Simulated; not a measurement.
# TePtSe: properties at the relaxed cell, part 2 of 2

The task, for TePtSe: relax it again with other functionals.

DFT PBE+D3(BJ), scalar-relativistic, plane waves, PAW. The steps go on from the part before. Steps at another level of theory say so in their titles or inputs.

## Step 3: Relaxing with PBE

Input file input.yaml:

```yaml
crystal:
  lattice:
    - [3.9227534469, 0.0, 0.0]
    - [-1.9613767234, 3.3972041378, 0.0]
    - [0.0, 0.0, 4.9110848581]
  atoms:
    - { symbol: Te, position: [0.0, 0.0, 0.2735212993] }
    - { symbol: Pt, position: [0.3333333333, 0.6666666667, 0.9906915306] }
    - { symbol: Se, position: [0.6666666667, 0.3333333333, 0.73578617] }
basis:
  ecutwfc: 420
kpoints:
  mp_grid: { grid: [12, 12, 8] }
hamiltonian:
  xc: pbe
scf:
  occupations: { method: gaussian, width: 0.1 }
output:
  forces: true
  stress: true
  eigenvalues: true
relax:
  adjacent_minimum: "off"
  f_tol: 0.005
  max_steps: 50
  cell: { stress_tol: 0.05 }
```

Output:

```text
Warning: RAYON_NUM_THREADS=1 ignored (pool sized by the plan → 1); use --threads N
Engine: dft, aarch64-unknown-linux-gnu
Pseudopotentials: kind: paw
Pseudopotential: Te, paw, valence charge 16, recommended cutoff 420 eV (normal), Te.paw
Pseudopotential: Pt, paw, valence charge 18, recommended cutoff 420 eV (normal), Pt.paw
Pseudopotential: Se, paw, valence charge 16, recommended cutoff 420 eV (normal), Se.paw
Functional definition: PBE
  parameter kappa = 0.804
  parameter beta = 0.06672455060314922
  exchange = pbe_x(kappa = kappa, mu = beta*pi^2/3)
  correlation = pbe_c(beta = beta)
Crystal: 3 atoms, lattice volume = 65.447 Å³
Basis set: ecut = 420 eV, 1277 PW (Γ), exchange–correlation on 54×54×72 points (8 copies of the dense FFT grid, shifted against one another)
Bands: 30, of which v1, the nominal top of the filled ones, is band 25 counted from 1 (24 counted from 0)
Symmetry: 6 space group operations
Space group: P3m1 (ITA 156), of the structure as read, at distance tolerance 4.0e-5 Å
k-points: 131 of 1152 (time reversal used)
Non-local potential: Te, projectors of the file, l = 0: 2, l = 1: 2, l = 2: 2, l = 3: 2
Non-local potential: Pt, projectors of the file, l = 0: 3, l = 1: 2, l = 2: 2, l = 3: 1
Non-local potential: Se, projectors of the file, l = 0: 2, l = 1: 2, l = 2: 3, l = 3: 1
PAW form: soft (Blöchl's): semilocal exchange-correlation on the pseudo side does not see the compensation charge
PAW one-centre angular grid: Te, 590 points (default); XC on 64 Gauss nodes
PAW one-centre angular grid: Pt, 590 points (default); XC on 64 Gauss nodes
PAW one-centre angular grid: Se, 590 points (default); XC on 64 Gauss nodes
Initial density: superposition of atomic densities (neutral atoms: chi_scale 0, normalization atom), corrected by the library's trained network
Initial wavefunctions: pseudopotential atomic-orbital guess
Functional: x = pbe(κ = 0.804, μ = 0.2195149727645171), c = pbe(β = 0.06672455060314922)
SCF iter   1: F=—  HF=-24973.122137 eV  |F-HF|=—  |Δ(HF+E_count)|=         —  Δρ=3.24e-3  dr2=7.21e-3  ethr=1.77e-3  ⟨swp⟩=6.0  Hψ=16283  notcnv=0
preconditioner: auto → LDOS  [metal: Δε(μ)=0.037 eV  Ē_g=9.465 eV  σ=0.100 eV  W_gap=0.21  n_scr=22 (ndim 8)  ℏωp=21.5 eV  f_vac=0.012  D(μ)=1.01/eV (n_scr^D=2)  β→1.0]
SCF iter   2: F=—  HF=-24973.122435 eV  |F-HF|=—  |Δ(HF+E_count)|=   2.98e-4  Δρ=1.71e-3  dr2=2.56e-3  ethr=1.44e-5  ⟨swp⟩=2.1  Hψ=8062  notcnv=0
SCF iter   3: F=—  HF=-24973.121763 eV  |F-HF|=—  |Δ(HF+E_count)|=   6.72e-4  Δρ=3.53e-4  dr2=1.09e-4  ethr=5.12e-6  ⟨swp⟩=2.0  Hψ=6655  notcnv=0
SCF iter   4: F=—  HF=-24973.121737 eV  |F-HF|=—  |Δ(HF+E_count)|=   2.53e-5  Δρ=7.90e-5  dr2=2.73e-6  ethr=2.18e-7  ⟨swp⟩=2.0  Hψ=5935  notcnv=0
SCF iter   5: F=—  HF=-24973.121746 eV  |F-HF|=—  |Δ(HF+E_count)|=   8.88e-6  Δρ=1.67e-5  dr2=1.21e-7  ethr=5.45e-9  ⟨swp⟩=2.0  Hψ=5690  notcnv=0
SCF iter   6: F=-24973.121746 eV  HF=-24973.121746 eV  |F-HF|=4.47e-9  |Δ(HF+E_count)|=   1.90e-7  Δρ=4.01e-6  dr2=1.01e-8  ethr=2.00e-10  ⟨swp⟩=8.1  Hψ=17119  notcnv=0
SCF 1 converged in 6 iterations: F = -24973.121746 eV  dr2 = 1.01e-8
relax step   1: F+E_penalty+E_count = -24973.12174636 eV  Δ(F+E_penalty+E_count) = +0.000e0 eV  max|allowed force component| = 1.991e-2 eV/Å  Δτ_max = 0.0000 Å  P = +3.958 GPa  Ω = 65.447 Å³  (6 SCF iters, dr2 threshold 1.00e-7 eV, accepted)
Crystal: 3 atoms, lattice volume = 73.090 Å³
Basis set: ecut = 420 eV, 1409 PW (Γ), exchange–correlation on 54×54×72 points (8 copies of the dense FFT grid, shifted against one another)
Initial density: handed on by an earlier stage of this run
Initial wavefunctions: those handed on with the density
iter 1 solved again at ethr=1.08e-4 eV; its pass at ethr=3.10e-3 eV (dr2=5.39e-2 eV) is discarded
SCF iter   1: F=—  HF=-24973.141674 eV  |F-HF|=—  |Δ(HF+E_count)|=         —  Δρ=9.09e-3  dr2=5.38e-2  ethr=1.08e-4  ⟨swp⟩=1.5  Hψ=23666  notcnv=0
preconditioner: auto → LDOS  [metal: Δε(μ)=0.029 eV  Ē_g=9.083 eV  σ=0.100 eV  W_gap=0.16  n_scr=22 (ndim 8)  ℏωp=20.4 eV  f_vac=0.042  D(μ)=1.09/eV (n_scr^D=2)  β→1.0]
SCF iter   2: F=—  HF=-24973.138125 eV  |F-HF|=—  |Δ(HF+E_count)|=   3.55e-3  Δρ=4.20e-3  dr2=2.12e-2  ethr=1.08e-4  ⟨swp⟩=2.8  Hψ=7337  notcnv=0
SCF iter   3: F=—  HF=-24973.131525 eV  |F-HF|=—  |Δ(HF+E_count)|=   6.60e-3  Δρ=8.22e-4  dr2=9.36e-4  ethr=4.23e-5  ⟨swp⟩=2.0  Hψ=6719  notcnv=0
SCF iter   4: F=—  HF=-24973.131332 eV  |F-HF|=—  |Δ(HF+E_count)|=   1.93e-4  Δρ=2.24e-4  dr2=3.55e-5  ethr=1.87e-6  ⟨swp⟩=2.0  Hψ=6837  notcnv=0
SCF iter   5: F=—  HF=-24973.131343 eV  |F-HF|=—  |Δ(HF+E_count)|=   1.06e-5  Δρ=5.94e-5  dr2=2.08e-6  ethr=7.10e-8  ⟨swp⟩=2.0  Hψ=6748  notcnv=0
SCF iter   6: F=-24973.131345 eV  HF=-24973.131345 eV  |F-HF|=1.27e-7  |Δ(HF+E_count)|=   2.28e-6  Δρ=1.32e-5  dr2=1.34e-7  ethr=6.00e-10  ⟨swp⟩=7.1  Hψ=20921  notcnv=0
SCF 2 converged in 6 iterations: F = -24973.131345 eV  dr2 = 1.34e-7
relax step   2: F+E_penalty+E_count = -24973.13134505 eV  Δ(F+E_penalty+E_count) = -9.599e-3 eV  max|allowed force component| = 2.346e-1 eV/Å  Δτ_max = 0.1180 Å  P = -2.172 GPa  Ω = 73.090 Å³  energy of the carried Pulay correction = -1.707e-3 eV  (6 SCF iters, dr2 threshold 3.00e-7 eV, accepted)
Crystal: 3 atoms, lattice volume = 70.377 Å³
iter 1 solved again at ethr=1.66e-5 eV; its pass at ethr=3.10e-3 eV (dr2=8.29e-3 eV) is discarded
SCF iter   1: F=—  HF=-24973.173724 eV  |F-HF|=—  |Δ(HF+E_count)|=         —  Δρ=3.85e-3  dr2=8.78e-3  ethr=1.66e-5  ⟨swp⟩=2.1  Hψ=22205  notcnv=0
preconditioner: auto → LDOS  [metal: Δε(μ)=0.069 eV  Ē_g=9.199 eV  σ=0.100 eV  W_gap=0.35  n_scr=22 (ndim 8)  ℏωp=20.8 eV  f_vac=0.022  D(μ)=1.04/eV (n_scr^D=2)  β→1.0]
SCF iter   2: F=—  HF=-24973.172977 eV  |F-HF|=—  |Δ(HF+E_count)|=   7.47e-4  Δρ=1.73e-3  dr2=3.40e-3  ethr=1.66e-5  ⟨swp⟩=2.0  Hψ=7009  notcnv=0
SCF iter   3: F=—  HF=-24973.171936 eV  |F-HF|=—  |Δ(HF+E_count)|=   1.04e-3  Δρ=3.62e-4  dr2=1.74e-4  ethr=6.80e-6  ⟨swp⟩=2.0  Hψ=6158  notcnv=0
SCF iter   4: F=—  HF=-24973.171896 eV  |F-HF|=—  |Δ(HF+E_count)|=   3.97e-5  Δρ=9.85e-5  dr2=6.24e-6  ethr=3.49e-7  ⟨swp⟩=2.0  Hψ=6501  notcnv=0
SCF iter   5: F=-24973.171896 eV  HF=-24973.171896 eV  |F-HF|=1.48e-7  |Δ(HF+E_count)|=   7.50e-7  Δρ=2.27e-5  dr2=2.99e-7  ethr=6.00e-10  ⟨swp⟩=4.9  Hψ=22399  notcnv=0
SCF 3 converged in 5 iterations: F = -24973.171896 eV  dr2 = 2.99e-7
relax step   3: F+E_penalty+E_count = -24973.17189569 eV  Δ(F+E_penalty+E_count) = -4.055e-2 eV  max|allowed force component| = 9.015e-2 eV/Å  Δτ_max = 0.0454 Å  P = -0.276 GPa  Ω = 70.377 Å³  energy of the carried Pulay correction = -1.123e-3 eV  (5 SCF iters, dr2 threshold 3.00e-7 eV, accepted)
Crystal: 3 atoms, lattice volume = 70.731 Å³
iter 1 solved again at ethr=5.25e-6 eV; its pass at ethr=3.10e-3 eV (dr2=2.63e-3 eV) is discarded
SCF iter   1: F=—  HF=-24973.170053 eV  |F-HF|=—  |Δ(HF+E_count)|=         —  Δρ=2.32e-3  dr2=2.85e-3  ethr=5.25e-6  ⟨swp⟩=2.0  Hψ=21826  notcnv=0
preconditioner: auto → LDOS  [metal: Δε(μ)=0.020 eV  Ē_g=9.137 eV  σ=0.100 eV  W_gap=0.11  n_scr=22 (ndim 8)  ℏωp=20.7 eV  f_vac=0.023  D(μ)=1.03/eV (n_scr^D=2)  β→1.0]
SCF iter   2: F=—  HF=-24973.170023 eV  |F-HF|=—  |Δ(HF+E_count)|=   2.96e-5  Δρ=1.17e-3  dr2=1.97e-3  ethr=5.25e-6  ⟨swp⟩=2.0  Hψ=6902  notcnv=0
SCF iter   3: F=—  HF=-24973.169491 eV  |F-HF|=—  |Δ(HF+E_count)|=   5.32e-4  Δρ=1.80e-4  dr2=2.02e-5  ethr=3.93e-6  ⟨swp⟩=2.0  Hψ=5317  notcnv=0
SCF iter   4: F=—  HF=-24973.169501 eV  |F-HF|=—  |Δ(HF+E_count)|=   1.05e-5  Δρ=6.47e-5  dr2=3.13e-6  ethr=4.03e-8  ⟨swp⟩=2.0  Hψ=6696  notcnv=0
SCF iter   5: F=-24973.169500 eV  HF=-24973.169500 eV  |F-HF|=2.04e-9  |Δ(HF+E_count)|=   1.07e-6  Δρ=9.13e-6  dr2=5.01e-8  ethr=6.00e-10  ⟨swp⟩=4.9  Hψ=21489  notcnv=0
SCF 4 converged in 5 iterations: F = -24973.169500 eV  dr2 = 5.01e-8
relax step   4: F+E_penalty+E_count = -24973.16950006 eV  Δ(F+E_penalty+E_count) = +2.396e-3 eV  max|allowed force component| = 2.454e-1 eV/Å  Δτ_max = 0.0262 Å  P = -1.388 GPa  Ω = 70.731 Å³  energy of the carried Pulay correction = -1.200e-3 eV  (5 SCF iters, dr2 threshold 3.00e-7 eV, rejected (line search))
Crystal: 3 atoms, lattice volume = 70.127 Å³
iter 1 solved again at ethr=3.75e-6 eV; its pass at ethr=3.10e-3 eV (dr2=1.87e-3 eV) is discarded
SCF iter   1: F=—  HF=-24973.175748 eV  |F-HF|=—  |Δ(HF+E_count)|=         —  Δρ=1.63e-3  dr2=2.08e-3  ethr=3.75e-6  ⟨swp⟩=2.0  Hψ=19108  notcnv=0
preconditioner: auto → LDOS  [metal: Δε(μ)=0.007 eV  Ē_g=9.215 eV  σ=0.100 eV  W_gap=0.04  n_scr=22 (ndim 8)  ℏωp=20.8 eV  f_vac=0.024  D(μ)=1.01/eV (n_scr^D=2)  β→1.0]
SCF iter   2: F=—  HF=-24973.175665 eV  |F-HF|=—  |Δ(HF+E_count)|=   8.38e-5  Δρ=9.52e-4  dr2=1.30e-3  ethr=3.75e-6  ⟨swp⟩=2.0  Hψ=6684  notcnv=0
SCF iter   3: F=—  HF=-24973.175359 eV  |F-HF|=—  |Δ(HF+E_count)|=   3.06e-4  Δρ=1.18e-4  dr2=8.98e-6  ethr=2.61e-6  ⟨swp⟩=2.0  Hψ=5156  notcnv=0
SCF iter   4: F=—  HF=-24973.175356 eV  |F-HF|=—  |Δ(HF+E_count)|=   2.61e-6  Δρ=4.14e-5  dr2=1.38e-6  ethr=1.80e-8  ⟨swp⟩=2.0  Hψ=6823  notcnv=0
SCF iter   5: F=—  HF=-24973.175359 eV  |F-HF|=—  |Δ(HF+E_count)|=   2.22e-6  Δρ=6.47e-6  dr2=2.37e-8  ethr=2.76e-9  ⟨swp⟩=2.0  Hψ=6671  notcnv=0
SCF iter   6: F=—  HF=-24973.175359 eV  |F-HF|=—  |Δ(HF+E_count)|=   9.41e-9  Δρ=1.84e-6  dr2=2.25e-9  ethr=4.74e-11  ⟨swp⟩=2.0  Hψ=6981  notcnv=0
SCF iter   7: F=—  HF=-24973.175359 eV  |F-HF|=—  |Δ(HF+E_count)|=   1.08e-9  Δρ=6.64e-7  dr2=4.09e-10  ethr=4.51e-12  ⟨swp⟩=2.0  Hψ=6270  notcnv=0
SCF iter   8: F=-24973.175359 eV  HF=-24973.175359 eV  |F-HF|=1.46e-11  |Δ(HF+E_count)|=  6.55e-11  Δρ=1.51e-7  dr2=1.57e-11  ethr=1.00e-12  ⟨swp⟩=5.0  Hψ=22645  notcnv=0
SCF 5 converged in 8 iterations: F = -24973.175359 eV  dr2 = 1.57e-11
relax step   5: F+E_penalty+E_count = -24973.17535858 eV  Δ(F+E_penalty+E_count) = -3.463e-3 eV  max|allowed force component| = 2.360e-3 eV/Å  Δτ_max = 0.0095 Å  P = -0.032 GPa  Ω = 70.127 Å³  energy of the carried Pulay correction = -1.068e-3 eV  (8 SCF iters, accepted)
Crystal: 3 atoms, lattice volume = 70.357 Å³
iter 1 solved again at ethr=4.98e-7 eV; its pass at ethr=3.10e-3 eV (dr2=2.49e-4 eV) is discarded
SCF iter   1: F=—  HF=-24973.176362 eV  |F-HF|=—  |Δ(HF+E_count)|=         —  Δρ=5.89e-4  dr2=1.20e-4  ethr=4.98e-7  ⟨swp⟩=3.0  Hψ=22420  notcnv=0
preconditioner: auto → LDOS  [metal: Δε(μ)=0.071 eV  Ē_g=9.218 eV  σ=0.100 eV  W_gap=0.35  n_scr=22 (ndim 8)  ℏωp=20.8 eV  f_vac=0.025  D(μ)=1.02/eV (n_scr^D=2)  β→1.0]
SCF iter   2: F=—  HF=-24973.176359 eV  |F-HF|=—  |Δ(HF+E_count)|=   2.95e-6  Δρ=1.34e-4  dr2=1.81e-5  ethr=2.39e-7  ⟨swp⟩=2.0  Hψ=5366  notcnv=0
SCF iter   3: F=—  HF=-24973.176356 eV  |F-HF|=—  |Δ(HF+E_count)|=   3.16e-6  Δρ=4.98e-5  dr2=2.40e-6  ethr=3.62e-8  ⟨swp⟩=2.9  Hψ=7042  notcnv=0
SCF iter   4: F=-24973.176355 eV  HF=-24973.176355 eV  |F-HF|=4.03e-8  |Δ(HF+E_count)|=   6.06e-7  Δρ=9.53e-6  dr2=7.08e-8  ethr=5.92e-10  ⟨swp⟩=4.7  Hψ=19456  notcnv=0
SCF 6 converged in 4 iterations: F = -24973.176355 eV  dr2 = 7.08e-8
relax step   6: F+E_penalty+E_count = -24973.17635501 eV  Δ(F+E_penalty+E_count) = -9.964e-4 eV  max|allowed force component| = 2.580e-2 eV/Å  Δτ_max = 0.0039 Å  P = +0.018 GPa  Ω = 70.357 Å³  energy of the carried Pulay correction = -1.119e-3 eV  (4 SCF iters, dr2 threshold 2.96e-7 eV, accepted)
Crystal: 3 atoms, lattice volume = 70.666 Å³
Basis set: ecut = 420 eV, 1385 PW (Γ), exchange–correlation on 54×54×72 points (8 copies of the dense FFT grid, shifted against one another)
iter 1 solved again at ethr=4.90e-7 eV; its pass at ethr=3.10e-3 eV (dr2=2.45e-4 eV) is discarded
SCF iter   1: F=—  HF=-24973.176605 eV  |F-HF|=—  |Δ(HF+E_count)|=         —  Δρ=5.82e-4  dr2=1.35e-4  ethr=4.90e-7  ⟨swp⟩=3.0  Hψ=21970  notcnv=0
preconditioner: auto → LDOS  [metal: Δε(μ)=0.021 eV  Ē_g=9.211 eV  σ=0.100 eV  W_gap=0.12  n_scr=22 (ndim 8)  ℏωp=20.7 eV  f_vac=0.027  D(μ)=1.02/eV (n_scr^D=2)  β→1.0]
SCF iter   2: F=—  HF=-24973.176597 eV  |F-HF|=—  |Δ(HF+E_count)|=   7.74e-6  Δρ=2.34e-4  dr2=5.64e-5  ethr=2.70e-7  ⟨swp⟩=2.0  Hψ=6685  notcnv=0
SCF iter   3: F=—  HF=-24973.176573 eV  |F-HF|=—  |Δ(HF+E_count)|=   2.42e-5  Δρ=4.34e-5  dr2=2.07e-6  ethr=1.13e-7  ⟨swp⟩=2.0  Hψ=6680  notcnv=0
SCF iter   4: F=—  HF=-24973.176574 eV  |F-HF|=—  |Δ(HF+E_count)|=   1.18e-6  Δρ=1.24e-5  dr2=1.29e-7  ethr=4.14e-9  ⟨swp⟩=2.0  Hψ=6425  notcnv=0
SCF iter   5: F=-24973.176574 eV  HF=-24973.176574 eV  |F-HF|=3.67e-9  |Δ(HF+E_count)|=   1.68e-8  Δρ=4.01e-6  dr2=1.00e-8  ethr=8.32e-11  ⟨swp⟩=6.0  Hψ=19405  notcnv=0
SCF 7 converged in 5 iterations: F = -24973.176574 eV  dr2 = 1.00e-8
relax step   7: F+E_penalty+E_count = -24973.17657382 eV  Δ(F+E_penalty+E_count) = -2.188e-4 eV  max|allowed force component| = 9.028e-4 eV/Å  Δτ_max = 0.0072 Å  P = +0.005 GPa  Ω = 70.666 Å³  energy of the carried Pulay correction = -1.186e-3 eV  (5 SCF iters, dr2 threshold 4.16e-8 eV, accepted)
Initial wavefunctions: pseudopotential atomic-orbital guess (no wavefunctions were taken with the density)
iter 1 solved again at ethr=2.69e-7 eV; its pass at ethr=3.10e-3 eV (dr2=1.34e-4 eV) is discarded
SCF iter   1: F=—  HF=-24973.174026 eV  |F-HF|=—  |Δ(HF+E_count)|=         —  Δρ=7.15e-4  dr2=9.25e-6  ethr=2.69e-7  ⟨swp⟩=3.8  Hψ=26040  notcnv=0
SCF iter   2: F=—  HF=-24973.177686 eV  |F-HF|=—  |Δ(HF+E_count)|=   3.66e-3  Δρ=2.39e-5  dr2=8.75e-7  ethr=1.85e-8  ⟨swp⟩=2.0  Hψ=5785  notcnv=0
SCF iter   3: F=—  HF=-24973.177692 eV  |F-HF|=—  |Δ(HF+E_count)|=   6.04e-6  Δρ=1.31e-5  dr2=2.48e-7  ethr=1.75e-9  ⟨swp⟩=2.0  Hψ=6581  notcnv=0
SCF iter   4: F=—  HF=-24973.177692 eV  |F-HF|=—  |Δ(HF+E_count)|=   1.24e-8  Δρ=3.22e-6  dr2=1.07e-8  ethr=4.96e-10  ⟨swp⟩=2.0  Hψ=6022  notcnv=0
SCF iter   5: F=—  HF=-24973.177692 eV  |F-HF|=—  |Δ(HF+E_count)|=  5.06e-10  Δρ=1.34e-6  dr2=1.82e-9  ethr=2.13e-11  ⟨swp⟩=2.0  Hψ=6028  notcnv=0
SCF iter   6: F=—  HF=-24973.177692 eV  |F-HF|=—  |Δ(HF+E_count)|=  9.82e-11  Δρ=3.82e-7  dr2=1.31e-10  ethr=3.64e-12  ⟨swp⟩=2.0  Hψ=6019  notcnv=0
SCF iter   7: F=-24973.177692 eV  HF=-24973.177692 eV  |F-HF|=7.28e-12  |Δ(HF+E_count)|=  3.64e-11  Δρ=1.15e-7  dr2=1.37e-11  ethr=1.00e-12  ⟨swp⟩=6.8  Hψ=19209  notcnv=0
SCF 8 converged in 7 iterations: F = -24973.177692 eV  dr2 = 1.37e-11
relax step   8: F+E_penalty+E_count = -24973.17769179 eV  Δ(F+E_penalty+E_count) = -1.118e-3 eV  max|allowed force component| = 1.152e-3 eV/Å  Δτ_max = 0.0000 Å  P = +0.004 GPa  Ω = 70.666 Å³  stress off target by 2.91e-2 GPa  SCF on the basis re-selected at this cell (its energy is not comparable with the rows above)  (7 SCF iters)
basis re-selected at this cell: Δ(F+E_penalty+E_count) = -1.118e-3 eV, ΔP = -0.001 GPa vs the last step (what re-selecting the basis moved, of the pressure what is left beyond the Pulay correction that the steps carried, after the strain that the cell walked since its last selection, with what the two solves' SCF thresholds leave and, on support functions, any second-order correction that the steps lacked; it is no measure of the basis error at this ecutwfc). This SCF's stress stands 2.91e-2 GPa from its target on what of the cell is left free (relax.cell.stress_tol is 5.00e-2 GPa) and its largest allowed force component is 1.15e-3 eV/Å (relax.f_tol is 5.00e-3 eV/Å): within both
SCF converged after 7 iterations
Free energy (F): -24973.177692 eV
Harris-Foulkes:  -24973.177692 eV  (|F-HF|=7.28e-12)
Internal energy: -24973.172603 eV  (E = F + TS)
E sigma→0 (E₀):  -24973.175147 eV
Entropy (-TS):   -0.005089 eV (-1.696 meV/atom)
Fermi energy:    12.528631 eV
--- Per-component energies (eV) ---
  E_band       = -868.318926
  E_kinetic    = 935.695660
  E_local      = -5816.277181  (includes V_loc(G=0)·N_el)
  E_nonlocal   = -705.785895
  E_hartree    = 2837.275110
  E_xc         = -490.138850
  E_vxc        = -505.011948  (∫ρ·V_xc dr)
  E_paw        = -16028.607245  (= ΣΔE_a)
  E_vpaw       = -451.489351  (= ΣTr[D̂ρ^β])
  E_aug_tail   = -0.000584  (compensation charges beyond the density's cutoff)
  E_ewald      = -5705.333618
  E_smearing   = -0.005089  (= −TS)
  E_closure    = -0.000000  (closes the sum)
  Σ components = -24973.177692   (vs F -24973.177692, Δ=0.00e0)
--- Forces (eV/Å), atoms counted from 1 ---
  atom   1  Te     0.00000000     0.00000000    -0.00115268
  atom   2  Pt    -0.00000000    -0.00000000     0.00002157
  atom   3  Se    -0.00000000    -0.00000000     0.00112995
  max |Σ_I F_I| component: 1.15e-6 eV/Å
--- Stress (GPa, compression-positive) ---
       -0.008538      -0.000000      -0.000000
       -0.000000      -0.008538      -0.000000
       -0.000000      -0.000000       0.029129
  P = ⅓ Tr σ = 0.0040 GPa (0.040 kbar)
--- Band table (eV; the first three rows and the last of 131) ---
  k-point 0: bands = ["-86.5571", "-40.8043", "-40.8043", "-40.7189", "-35.7679", "-35.7679", "-35.7663", "-35.7663", "-35.7663", "-25.0355", "-25.0355", "-25.0194", "-25.0194", "-25.0140", "-1.9954", "1.0143", "6.0399", "6.8584", "6.8584", "8.9383", "8.9383", "10.0752", "11.7880", "11.7880", "13.4066", "13.8206", "13.8206", "15.4961", "16.8090", "19.1097"]
  k-point 1: bands = ["-86.5571", "-40.8044", "-40.8044", "-40.7189", "-35.7679", "-35.7679", "-35.7663", "-35.7663", "-35.7663", "-25.0355", "-25.0355", "-25.0194", "-25.0194", "-25.0140", "-1.9423", "0.8610", "6.2664", "6.8682", "6.8682", "8.9336", "8.9336", "10.0755", "11.7017", "11.7017", "12.9748", "13.9544", "13.9544", "15.7397", "17.0739", "19.0281"]
  k-point 2: bands = ["-86.5571", "-40.8043", "-40.8043", "-40.7189", "-35.7679", "-35.7679", "-35.7663", "-35.7663", "-35.7663", "-25.0355", "-25.0355", "-25.0194", "-25.0194", "-25.0140", "-1.7955", "0.4977", "6.8374", "6.8920", "6.8920", "8.9230", "8.9230", "10.0679", "11.5185", "11.5185", "12.1199", "14.2667", "14.2667", "16.2227", "17.6539", "18.8120"]
  k-point 130: bands = ["-86.5570", "-40.8074", "-40.8073", "-40.7186", "-35.7682", "-35.7679", "-35.7663", "-35.7661", "-35.7661", "-25.0334", "-25.0329", "-25.0202", "-25.0195", "-25.0113", "-0.7068", "0.9418", "6.6111", "6.7582", "6.8320", "8.5014", "8.5681", "8.6489", "9.2587", "10.0580", "10.1629", "14.2846", "14.8756", "18.0828", "18.9375", "19.9366"]
--- Relaxed structure (7 steps of the walk, 6 accepted, 1 SCFs on fresh bases) ---
  F+E_penalty+E_count = -24973.17769179 eV   max|allowed force component| = 1.152e-3 eV/Å   (the final SCF, on the basis selected at the relaxed cell)
  cell:  # Å, volume = 70.6664 Å³
    - [3.9524161761883128, -2.9085753314444458e-11, 1.053200165474145e-17]
    - [-1.9762080880689674, 3.422892814922174, -4.9646498702081814e-18]
    - [1.3185522504087062e-17, 4.356406216212939e-19, 5.223446139948936]
  atoms:
    - { symbol: Te, position: [-7.301468756717456e-19, -6.205231928725226e-30, 0.2577620752319439] }
    - { symbol: Pt, position: [0.3333333333333334, 0.6666666666666669, 0.9916203463679599] }
    - { symbol: Se, position: [0.6666666666666667, 0.33333333333333337, 0.7506165783000963] }
```

It took 2.9 min on 1 thread of an Arm CPU, shared host; peak memory 0.5 GiB.

The steps of the relaxation:

| step | E - E(step 1) (eV/cell) | largest force component (eV/Å) | pressure (GPa) | volume (Å³) |
| --- | --- | --- | --- | --- |
| 1 | 0.0000 | 0.0199 | 3.96 | 65.45 |
| 2 | -0.0096 | 0.2346 | -2.17 | 73.09 |
| 3 | -0.0501 | 0.0901 | -0.28 | 70.38 |
| 4 | -0.0478 | 0.2454 | -1.39 | 70.73 |
| 5 | -0.0536 | 0.0024 | -0.03 | 70.13 |
| 6 | -0.0546 | 0.0258 | 0.02 | 70.36 |
| 7 | -0.0548 | 0.0009 | 0.01 | 70.67 |
| 8 | -0.0559 | 0.0012 | 0.00 | 70.67 |

Step 1 is the start. Step 8 repeats the geometry before it on a plane-wave basis chosen anew for that cell, so its energy need not be comparable with the rows above. The walk judges its steps with a correction for the finite basis (Pulay term) that this column leaves out, so accepted steps can climb here and lower ones be refused.

|  | before | after | change |
| --- | --- | --- | --- |
| a (Å) | 3.923 | 3.952 | +0.8 % |
| b (Å) | 3.923 | 3.952 | +0.8 % |
| c (Å) | 4.911 | 5.223 | +6.4 % |
| volume (Å³/atom) | 21.82 | 23.56 | +8.0 % |
| shortest distance (Å) | 2.588 | 2.606 | +0.7 % |
| space group (0.01 Å) | P3m1 | P3m1 | same |

Forces and stress were held to the start's 6 operations: a distortion of lower symmetry was not tested.

## Step 4: Relaxed cells side by side

Lengths are those of the vectors of the cell that was run.

```csv
functional,a (Å),b (Å),c (Å),volume (Å³/atom),against the listed cell,gap on the mesh (eV)
PBE+D3(BJ),3.923,3.923,4.911,21.82,-7.4 %,0.00
PBEsol,3.913,3.913,4.946,21.86,-7.2 %,0.00
PBE,3.952,3.952,5.223,23.56,+0.0 %,0.00
```

## Step 5: What this shows

This closing draws on all 2 parts.

The volumes rise in the order PBE+D3(BJ), PBEsol, PBE, over 8.0 %. Spin-orbit coupling is left out for Pt, Te.
